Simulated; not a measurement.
# Li: stress in a strained cell

Li is deformed so: zz strain of -2 %. What stress and forces result, by LAPW, PAW and all-electron datasets made for the crystal?

Program: an electronic-structure code. Level of theory: DFT PBEsol, scalar-relativistic. These are calculated values, not measurements.

## Step 1: The structure to begin with

It takes space group Fm-3m (No. 225, cubic). The conventional cell has a = 4.404 Å, b = 4.404 Å, c = 4.404 Å, α = 90.00°, β = 90.00°, γ = 90.00°. Li (site symmetry m-3m) has 12 Li at 3.11 Å as nearest neighbours.

Structure file:

```
CELL_PARAMETERS angstrom
0.00000 2.20200 2.20200
2.20200 0.00000 2.20200
2.20200 2.20200 0.00000
ATOMIC_POSITIONS crystal
Li 0.00000 0.00000 0.00000
```

## Step 2: The deformed structure

Space group Fm-3m before, I4/mmm after.

## Step 3: LAPW, all electrons

Contents of input.yaml:

```yaml
crystal:
  lattice:
    - [0.0, 2.202, 2.15796]
    - [2.202, 0.0, 2.15796]
    - [2.202, 2.202, 0.0]
  atoms:
    - { symbol: Li, position: [0.0, 0.0, 0.0] }
kpoints:
  mp_grid: { grid: [13, 13, 13] }
  band_path:
    path:
      - [0.0, 0.0, 0.0]
      - [0.0, 0.5, 0.5]
      - [0.25, 0.75, 0.5]
      - [0.0, 0.5, 0.0]
      - [0.0, 0.0, 0.0]
      - [0.5, 0.5, 0.0]
      - [0.3801541025, 0.6198458975, 0.0]
      - [-0.3801541025, 0.3801541025, 0.0]
      - [0.0, 0.0, 0.0]
    npoints: 5
scf:
  occupations: { method: fermi_dirac, width: 0.08 }
hamiltonian:
  xc: pbesol
  pseudopotentials: { kind: all_electron, lapw: { basis_error: 0.00025 } }
output:
  forces: true
  stress: true
  eigenvalues: true
```

Launch:

```
$ dft run input.yaml --threads 1 --pin off --max-ram 3072MiB --backend cpu --events-out ev --progress --plain --runs-dir out
```

What it wrote (excerpt; [...] marks lines left out):

```text
LAPW: plane waves up to 4.720 Å⁻¹, error target 2.5e-4 eV per atom; small_component_spin mean_spin; Li in spheres of 1.542 Å, 3 of its electrons in bands, Dirac shells []
[...]
Pseudopotentials: kind: all_electron
Pseudopotential: Li, LAPW, valence charge 3, Koelling and Harmon's equation, gaussian nucleus
Functional definition: PBEsol
[...]
Crystal: 1 atoms, lattice volume = 20.927 Å³
Basis set: ecut = 84.86621558254501 eV, 27 PW (Γ), exchange–correlation at level 2
Bands: 6, of which v1, the nominal top of the filled ones, is band 2 counted from 1 (1 counted from 0)
Symmetry: 16 space group operations
Space group: I4/mmm (ITA 139), of the structure as read, at distance tolerance 2.8e-5 Å
k-points: 196 of 2197
[...]
SCF iter   1: F=—  HF=-203.004112 eV  |F-HF|=—  |Δ(HF+E_count)|=         —  Δρ=1.59e-3  dr2=5.58e-4  ethr=1.88e-5  ⟨swp⟩=4.1  Hψ=10364  notcnv=0
[...]
SCF iter   4: F=-203.002983 eV  HF=-203.002983 eV  |F-HF|=8.53e-10  |Δ(HF+E_count)|=   1.17e-7  Δρ=5.92e-7  dr2=5.28e-11  ethr=8.51e-9  ⟨swp⟩=2.0  Hψ=3268  notcnv=0
[...]
NSCF: frozen V_eff on 41 k-points
SCF converged after 4 iterations
Free energy (F): -203.002983 eV
[...]
E sigma→0 (E₀):  -202.996778 eV
Entropy (-TS):   -0.012409 eV (-12.409 meV/atom)
Fermi energy:    0.829601 eV
[...]
--- Forces (eV/Å), atoms counted from 1 ---
  atom   1  Li     0.00000000    -0.00000000     0.00000000
[...]
--- Stress (GPa, compression-positive) ---
       -0.443737       0.000000       0.000000
        0.000000      -0.443737       0.000000
        0.000000       0.000000      -0.423712
  P = ⅓ Tr σ = -0.4371 GPa (-4.371 kbar)
--- Band table (eV; the first three rows and the last of 196) ---
  k-point 0: bands = ["-45.2006", "-2.7109", "14.8905", "14.9172", "14.9172", "18.6420"]
[...]
```

It took 2.4 s on 1 thread of Arm Neoverse V2, shared host; peak memory 0.2 GiB.

Read from it: pressure -0.44 GPa; no gap.

## Step 4: PAW on the default files

Contents of input.yaml:

```yaml
crystal:
  lattice:
    - [0.0, 2.202, 2.15796]
    - [2.202, 0.0, 2.15796]
    - [2.202, 2.202, 0.0]
  atoms:
    - { symbol: Li, position: [0.0, 0.0, 0.0] }
kpoints:
  mp_grid: { grid: [13, 13, 13] }
scf:
  occupations: { method: fermi_dirac, width: 0.08 }
hamiltonian:
  xc: pbesol
  pseudopotentials: { kind: paw }
output:
  forces: true
  stress: true
  eigenvalues: true
  efg: { contact_densities: true }
```

Launch:

```
$ dft run input.yaml --threads 1 --pin off --max-ram 3072MiB --backend cpu --events-out ev --progress --plain --runs-dir out
```

What it wrote (excerpt; [...] marks lines left out):

```text
[...]
Pseudopotentials: kind: paw
Pseudopotential: Li, paw, valence charge 3, recommended cutoff 420 eV (normal)
[... 1 set-up line as earlier in the session ...]
[...]
Crystal: 1 atoms, lattice volume = 20.927 Å³
Basis set: ecut = 420 eV, 411 PW (Γ), exchange–correlation on 48×48×48 points (8 copies of the dense FFT grid, shifted against one another)
Bands: 6, of which v1, the nominal top of the filled ones, is band 2 counted from 1 (1 counted from 0)
[... 2 set-up lines as earlier in the session ...]
k-points: 196 of 2197
[...]
SCF iter   1: F=—  HF=-203.002012 eV  |F-HF|=—  |Δ(HF+E_count)|=         —  Δρ=1.42e-3  dr2=1.34e-4  ethr=1.77e-3  ⟨swp⟩=4.1  Hψ=9014  notcnv=0
[...]
SCF iter   6: F=-203.001446 eV  HF=-203.001446 eV  |F-HF|=5.68e-14  |Δ(HF+E_count)|=  2.27e-13  Δρ=1.08e-9  dr2=9.27e-17  ethr=1.00e-12  ⟨swp⟩=1.1  Hψ=3003  notcnv=0
[...]
SCF converged after 6 iterations
Free energy (F): -203.001446 eV
[...]
E sigma→0 (E₀):  -202.995241 eV
Entropy (-TS):   -0.012410 eV (-12.410 meV/atom)
Fermi energy:    0.940606 eV
[...]
--- Forces (eV/Å), atoms counted from 1 ---
  atom   1  Li     0.00000000    -0.00000000    -0.00000000
[...]
--- Stress (GPa, compression-positive) ---
       -0.443122       0.000000       0.000000
        0.000000      -0.443122       0.000000
        0.000000       0.000000      -0.422958
  P = ⅓ Tr σ = -0.4364 GPa (-4.364 kbar)
--- PAW observables at the nuclei: V_zz in 10²¹ V/m², potentials from the cell's mean, atoms counted from 1 ---
  atom   1  Li V_zz =    +0.001762   η = 0.0000   by run symmetry: allowed
            electrostatic potential = -160.738489 V   contact ρ = 93.257806 e/Å³
--- Band table (eV; the first three rows and the last of 196) ---
  k-point 0: bands = ["-45.0706", "-2.6012", "14.9993", "15.0259", "15.0259", "18.7386"]
[...]
```

Wall time 1.4 s (1 thread of Arm Neoverse V2, shared host); peak memory 0.29 GiB.

Result: pressure -0.44 GPa; no gap.

## Step 5: All-electron PAW on datasets made for the crystal

input.yaml: that of step 4 with these lines changed.

```diff
@@ -13,3 +13,3 @@
   xc: pbesol
-  pseudopotentials: { kind: paw }
+  pseudopotentials: { kind: all_electron, datasets: crystal }
 output:
```

Launch:

```
$ dft run input.yaml --threads 1 --pin off --max-ram 3072MiB --backend cpu --events-out ev --progress --plain --runs-dir out
```

What it wrote (excerpt; [...] marks lines left out):

```text
[...]
[... 1 set-up line as earlier in the session ...]
Pseudopotential: Li, paw, valence charge 1, recommended cutoff 100 eV (normal), Koelling and Harmon's equation, gaussian nucleus
[... 1 set-up line as earlier in the session ...]
[...]
Crystal: 1 atoms, lattice volume = 20.927 Å³
Basis set: ecut = 100 eV, 59 PW (Γ), exchange–correlation on 24×24×24 points (8 copies of the dense FFT grid, shifted against one another)
Bands: 5, of which v1, the nominal top of the filled ones, is band 1 counted from 1 (0 counted from 0)
[... 2 set-up lines as earlier in the session ...]
k-points: 196 of 2197
[...]
SCF iter   1: F=—  HF=-202.983574 eV  |F-HF|=—  |Δ(HF+E_count)|=         —  Δρ=2.81e-3  dr2=2.09e-3  ethr=2.05e-4  ⟨swp⟩=2.9  Hψ=6283  notcnv=0
[...]
Past the cutoffs: a stress includes 0.0001 GPa for waves and charges beyond them, in addition to the slope of what the spheres take
In the spheres:  the bands' charges fall short by 2.6e-6 e at most (sound up to 1e-3)
Fermi energy:    0.829594 eV
[...]
  The terms above E_closure are by the made datasets' own strengths, without shells solved beside the bands.
--- Forces (eV/Å), atoms counted from 1 ---
  atom   1  Li    -0.00000000     0.00000000     0.00000000
[...]
--- Stress (GPa, compression-positive) ---
       -0.444486       0.000000       0.000000
        0.000000      -0.444486       0.000000
        0.000000       0.000000      -0.424366
  P = ⅓ Tr σ = -0.4378 GPa (-4.378 kbar)
--- PAW observables at the nuclei: V_zz in 10²¹ V/m², potentials from the cell's mean, atoms counted from 1 ---
  atom   1  Li V_zz =    +0.001230   η = 0.0000   by run symmetry: allowed
            electrostatic potential = -160.514332 V   contact ρ = 93.263409 e/Å³
--- Band table (eV; the first three rows and the last of 196) ---
  k-point 0: bands = ["-2.7110", "14.8901", "14.9166"]
[...]
```

Wall time 1.8 s (1 thread of Arm Neoverse V2, shared host); peak memory 0.24 GiB.

This run gives: pressure -0.44 GPa; no gap.

## Step 6: Stress and forces compared

Stress (GPa, compression positive):

| method | xx | yy | zz | yz | xz | xy |
| --- | --- | --- | --- | --- | --- | --- |
| LAPW | -0.44 | -0.44 | -0.42 | 0.00 | 0.00 | 0.00 |
| PAW | -0.44 | -0.44 | -0.42 | 0.00 | 0.00 | 0.00 |
| crystal datasets | -0.44 | -0.44 | -0.42 | 0.00 | 0.00 | 0.00 |

```
          method  pressure (GPa)  SCF cycles, all passes
            LAPW           -0.44                       4
             PAW           -0.44                       6
crystal datasets           -0.44                       5
```

## Step 7: Summary of results

| quantity | value |
| --- | --- |
| pressure | LAPW -0.44, PAW -0.44, crystal datasets -0.44 GPa |
| largest shear or deviatoric stress (LAPW) | 0.01 GPa |

The largest part of the stress beyond the pressure is 0.01 GPa in size, in the zz component. No run of the undeformed cell stands beside it, so the pressure holds what the given cell had before the change. PAW: stress within 0.01 GPa of LAPW. Crystal datasets: stress within 0.01 GPa of LAPW.
